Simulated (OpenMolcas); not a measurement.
# Fe⁴⁺ among point charges: CASSCF and CASPT2 levels and susceptibility, part 2 of 2

How does a field of 6 point charges split the states of Fe⁴⁺, and what χT follows?

OpenMolcas 26.06; ANO-RCC-VDZP, DKH2, active space 4 electrons in 5 orbitals (3d), orbitals: per spin and parity. Surroundings: 6 point charges of -2 e arranged as an octahedron (Oh), 1.5 Å from the ion. The steps go on from the part before.

**7. CASPT2: IPEA 0.25, imaginary shift 0.1 (closed shells correlated: 3s 3p)**

a.inp reads:

```
>>> COPY JOB001 $Project.JobIph
&CASPT2
Multistate=5 1 2 3 4 5
NoMult
Frozen=2 3
IPEA=0.25
Imaginary=0.1
MaxIter=60
WThr=0.0 0.3 0.05
PrWF=0.5
NoMix
>>> COPY JOB002 $Project.JobIph
&CASPT2
Multistate=45 1 2 3 4 5 6 7 8 9 10 11 12 13 14 15 16 17 18 19 20 21 22
23 24 25 26 27 28 29 30 31 32 33 34 35 36 37 38 39 40 41 42 43 44 45
NoMult
Frozen=2 3
IPEA=0.25
Imaginary=0.1
MaxIter=60
WThr=0.0 0.3 0.05
PrWF=0.5
NoMix
>>> COPY JOB003 $Project.JobIph
&CASPT2
Multistate=50 1 2 3 4 5 6 7 8 9 10 11 12 13 14 15 16 17 18 19 20 21 22
23 24 25 26 27 28 29 30 31 32 33 34 35 36 37 38 39 40 41 42 43 44 45 46
47 48 49 50
NoMult
Frozen=2 3
IPEA=0.25
Imaginary=0.1
MaxIter=60
WThr=0.0 0.3 0.05
PrWF=0.5
NoMix
```

Command:

```
$ OMP_NUM_THREADS=1 MOLCAS_MEM=1689 MOLCAS_PROJECT=a pymolcas a.inp > a.log
```

Output:

```text
Orbital specifications:
      -----------------------

      Symmetry species                           1   2
                                                ag  au
      Frozen orbitals                            2   3
      Inactive orbitals                          1   3
      Active orbitals                            5   0
      Secondary orbitals                         7  13
      Deleted orbitals                           0   0
      Number of basis functions                 15  19
Type of calculation                        SS-CASPT2
      Fock operator                              state-specific
      IPEA shift                                 0.25
      Real shift                                 0.00
      Imaginary shift                            0.10
      The input orbitals will be transformed to quasi-canonical
Reference energy:       -1284.4660581935
      E2 (Non-variational):      -0.2348634543
      Shift correction:          -0.0000563441
      E2 (Variational):          -0.2349197984
      Total energy:           -1284.7009779920
      Residual norm:              0.0000004588
      Reference weight:           0.96733
      Contributions to the CASPT2 correlation energy
      Active & Virtual Only:         -0.0268338539
      One Inactive Excited:          -0.1161343299
      Two Inactive Excited:          -0.0918952705
Reference energy:       -1284.4660581935
      E2 (Non-variational):      -0.2349264831
      Shift correction:          -0.0000564869
      E2 (Variational):          -0.2349829700
      Total energy:           -1284.7010411635
      Residual norm:              0.0000005914
      Reference weight:           0.96730
      Contributions to the CASPT2 correlation energy
      Active & Virtual Only:         -0.0268332085
      One Inactive Excited:          -0.1161997223
      Two Inactive Excited:          -0.0918935524
::    CASPT2 Root  1     Total energy:  -1284.70097799
::    CASPT2 Root  2     Total energy:  -1284.70104116
::    CASPT2 Root  3     Total energy:  -1284.66054112
::    CASPT2 Root  4     Total energy:  -1284.66054112
::    CASPT2 Root  5     Total energy:  -1284.66054184
Orbital specifications:
      -----------------------

      Symmetry species                           1   2
                                                ag  au
      Frozen orbitals                            2   3
      Inactive orbitals                          1   3
      Active orbitals                            5   0
      Secondary orbitals                         7  13
      Deleted orbitals                           0   0
      Number of basis functions                 15  19
Type of calculation                        SS-CASPT2
      Fock operator                              state-specific
      IPEA shift                                 0.25
      Real shift                                 0.00
      Imaginary shift                            0.10
      The input orbitals will be transformed to quasi-canonical
Reference energy:       -1284.3692539363
      E2 (Non-variational):      -0.2389859094
      Shift correction:          -0.0000644088
      E2 (Variational):          -0.2390503182
      Total energy:           -1284.6083042545
      Residual norm:              0.0000002057
      Reference weight:           0.96628
      Contributions to the CASPT2 correlation energy
      Active & Virtual Only:         -0.0294218622
      One Inactive Excited:          -0.1174884642
      Two Inactive Excited:          -0.0920755830
Reference energy:       -1284.3692539363
      E2 (Non-variational):      -0.2393497396
      Shift correction:          -0.0000650061
      E2 (Variational):          -0.2394147457
      Total energy:           -1284.6086686820
      Residual norm:              0.0000001033
      Reference weight:           0.96613
      Contributions to the CASPT2 correlation energy
      Active & Virtual Only:         -0.0295004175
      One Inactive Excited:          -0.1177577003
      Two Inactive Excited:          -0.0920916218
::    CASPT2 Root  1     Total energy:  -1284.60830425
::    CASPT2 Root  2     Total energy:  -1284.60866868
::    CASPT2 Root  3     Total energy:  -1284.60830280
::    CASPT2 Root  4     Total energy:  -1284.57966737
::    CASPT2 Root  5     Total energy:  -1284.57982286
::    CASPT2 Root  6     Total energy:  -1284.58180094
::    CASPT2 Root  7     Total energy:  -1284.58149703
::    CASPT2 Root  8     Total energy:  -1284.58152144
::    CASPT2 Root  9     Total energy:  -1284.57643409
::    CASPT2 Root 10     Total energy:  -1284.57645633
::    CASPT2 Root 11     Total energy:  -1284.57684450
::    CASPT2 Root 12     Total energy:  -1284.57098600
::    CASPT2 Root 13     Total energy:  -1284.56331235
::    CASPT2 Root 14     Total energy:  -1284.54089240
::    CASPT2 Root 15     Total energy:  -1284.54102492
::    CASPT2 Root 16     Total energy:  -1284.54104373
::    CASPT2 Root 17     Total energy:  -1284.54587193
::    CASPT2 Root 18     Total energy:  -1284.54579637
::    CASPT2 Root 19     Total energy:  -1284.53536485
::    CASPT2 Root 20     Total energy:  -1284.53511849
::    CASPT2 Root 21     Total energy:  -1284.53519281
::    CASPT2 Root 22     Total energy:  -1284.52963950
::    CASPT2 Root 23     Total energy:  -1284.53016758
::    CASPT2 Root 24     Total energy:  -1284.52965066
::    CASPT2 Root 25     Total energy:  -1284.50690045
::    CASPT2 Root 26     Total energy:  -1284.50683688
::    CASPT2 Root 27     Total energy:  -1284.50686025
::    CASPT2 Root 28     Total energy:  -1284.49751883
::    CASPT2 Root 29     Total energy:  -1284.49779244
::    CASPT2 Root 30     Total energy:  -1284.49759688
Orbital specifications:
      -----------------------

      Symmetry species                           1   2
                                                ag  au
      Frozen orbitals                            2   3
      Inactive orbitals                          1   3
      Active orbitals                            5   0
      Secondary orbitals                         7  13
      Deleted orbitals                           0   0
      Number of basis functions                 15  19
Type of calculation                        SS-CASPT2
      Fock operator                              state-specific
      IPEA shift                                 0.25
      Real shift                                 0.00
      Imaginary shift                            0.10
      The input orbitals will be transformed to quasi-canonical
Reference energy:       -1284.3081461137
      E2 (Non-variational):      -0.2449630139
      Shift correction:          -0.0000670840
      E2 (Variational):          -0.2450300979
      Total energy:           -1284.5531762116
      Residual norm:              0.0000003274
      Reference weight:           0.96505
      Contributions to the CASPT2 correlation energy
      Active & Virtual Only:         -0.0299082891
      One Inactive Excited:          -0.1227460423
      Two Inactive Excited:          -0.0923086826
Reference energy:       -1284.3081461137
      E2 (Non-variational):      -0.2445716484
      Shift correction:          -0.0000665983
      E2 (Variational):          -0.2446382467
      Total energy:           -1284.5527843603
      Residual norm:              0.0000008323
      Reference weight:           0.96520
      Contributions to the CASPT2 correlation energy
      Active & Virtual Only:         -0.0297636948
      One Inactive Excited:          -0.1225939882
      Two Inactive Excited:          -0.0922139654
::    CASPT2 Root  1     Total energy:  -1284.55317621
::    CASPT2 Root  2     Total energy:  -1284.55278436
::    CASPT2 Root  3     Total energy:  -1284.55364738
::    CASPT2 Root  4     Total energy:  -1284.54546064
::    CASPT2 Root  5     Total energy:  -1284.54573959
::    CASPT2 Root  6     Total energy:  -1284.53656378
::    CASPT2 Root  7     Total energy:  -1284.52087775
::    CASPT2 Root  8     Total energy:  -1284.52431031
::    CASPT2 Root  9     Total energy:  -1284.52430175
::    CASPT2 Root 10     Total energy:  -1284.52467628
::    CASPT2 Root 11     Total energy:  -1284.51913488
::    CASPT2 Root 12     Total energy:  -1284.51914413
::    CASPT2 Root 13     Total energy:  -1284.51917674
::    CASPT2 Root 14     Total energy:  -1284.50051648
::    CASPT2 Root 15     Total energy:  -1284.50066921
::    CASPT2 Root 16     Total energy:  -1284.48000615
::    CASPT2 Root 17     Total energy:  -1284.47998382
::    CASPT2 Root 18     Total energy:  -1284.47967998
::    CASPT2 Root 19     Total energy:  -1284.47696318
::    CASPT2 Root 20     Total energy:  -1284.47665358
::    CASPT2 Root 21     Total energy:  -1284.48106173
::    CASPT2 Root 22     Total energy:  -1284.44754380
::    CASPT2 Root 23     Total energy:  -1284.44742611
::    CASPT2 Root 24     Total energy:  -1284.44755041
::    CASPT2 Root 25     Total energy:  -1284.44210414
::    CASPT2 Root 26     Total energy:  -1284.44208711
::    CASPT2 Root 27     Total energy:  -1284.44198577
::    CASPT2 Root 28     Total energy:  -1284.42406902
::    CASPT2 Root 29     Total energy:  -1284.42792712
::    CASPT2 Root 30     Total energy:  -1284.42782361
```

Time for this run: 8 s (1 thread of Arm Neoverse V1, shared host).

SS-CASPT2: lowest energy less the reference's lowest, -0.2350 hartree; reference weights 0.953 to 0.968.

States without spin-orbit coupling:

```
state  degeneracy  E (cm-1)  free-ion L (%)
   5E           2         0         D (100)
  5T2           3      8882         D (100)
  3T1           3     20320          H (56)
  3T1           3     26206          H (44)
   3E           2     26614          H (95)
  3T2           3     27310          H (49)
  3A2           1     28537         F (100)
  3A1           1     30221         G (100)
  1T2           3     32440          G (49)
   3E           2     34057          G (83)
   1E           2     34108          I (82)
  3T1           3     35121          H (69)
  1A1           1     36092          G (43)
  3T2           3     36385          H (46)
  3T1           3     37572          G (54)
  1T2           3     38755          I (60)
  1A2           1     39534          I (98)
  1T1           3     39913          I (52)
   3E           2     42247          D (85)
  3T2           3     42610          G (78)
   1E           2     43986          G (72)
  3T2           3     44324          D (92)
  3T1           3     44635          F (40)
  1A1           1     48273          S (55)
```

With spin-orbit coupling:

```tsv
E (cm-1)	Degeneracy	Label	2S+1
0	1	A1	5
24	3	T1	5
48	2	E	5
68	3	T2	5
88	1	A2	5
8700	3	T2	5
8710	3	T1	5
8720	1	A1	5
9100	3	T1	5
9110	2	E	5
9350	3	T2	5
20050	1	A1	3
20260	3	T1	3
20470	3	T2	3
20490	2	E	3
25550	1	A1	3
25920	3	T1	3
26560	3	T2	3
26670	3	T1	3
26690	2	E	3
26780	3	T2	3
27190	2	E	3
27290	3	T1	3
27480	3	T2	3
```

Powder χT (cm³ K/mol): 0.30 at 2 K, 0.76 at 5 K, 1.43 at 10 K, 2.13 at 20 K, 2.63 at 50 K, 2.76 at 100 K, 2.80 at 150 K, 2.82 at 200 K, 2.83 at 250 K, 2.84 at 300 K.

**8. The methods side by side**

A. CASSCF
B. SS-CASPT2, IPEA 0.25, imaginary shift 0.1 (closed shells correlated: 3s 3p)

```
method  ground state  first state of that spin (cm-1)  first gap with spin-orbit (cm-1)  χT at 300 K
     A            5E                         5T2 8380                              24.5         2.83
     B            5E                         5T2 8882                              24.2         2.84
```

**9. What came out**

The summary covers parts 1 to 2.

| quantity | value |
| --- | --- |
| method | SS-CASPT2, IPEA 0.25, imaginary shift 0.1 (closed shells correlated: 3s 3p) |
| spin-free ground state | 5E, 2-fold in its orbital part |
| first state of the same spin within the active space | 5T2 at 8880 cm⁻¹ |
| lowest level | 1-fold A1 |
| next level | 24.2 cm⁻¹ |
| χT at 300 K | 2.84 cm³ K/mol |
| effective moment at 300 K | 4.76 μB |

Cost by method:

```
                                              method  time of its own steps  time with the reference
                                           A. CASSCF                   24 s                     24 s
B. SS-CASPT2, IPEA 0.25, imaginary shift 0.1, +3s 3p                    8 s                     32 s
```

Times are of one thread on a shared host.

What this shows: The spin-free ground state (5E) comes to 100 % from free-ion D terms and keeps the highest spin of the shell. χT at 300 K is 2.84, against 3.01 cm³ K/mol for the spin alone; near agreement at one temperature doesn't show that the orbital moment is quenched. An active space of the d shell alone favours high spin; real ions in strong fields can be low spin. CASPT2 does not keep the components of a term degenerate, and the means are used. An orbital doublet at a regular site is open to a Jahn-Teller distortion, which this geometry leaves out. The field of point charges can differ much from that of real complexes. With metal d orbitals alone active, the gaps between spin states are rough; where two lie within a few thousand cm-1, their order is open. Point charges carry no covalency, so the field is a model and not that of real ligands.
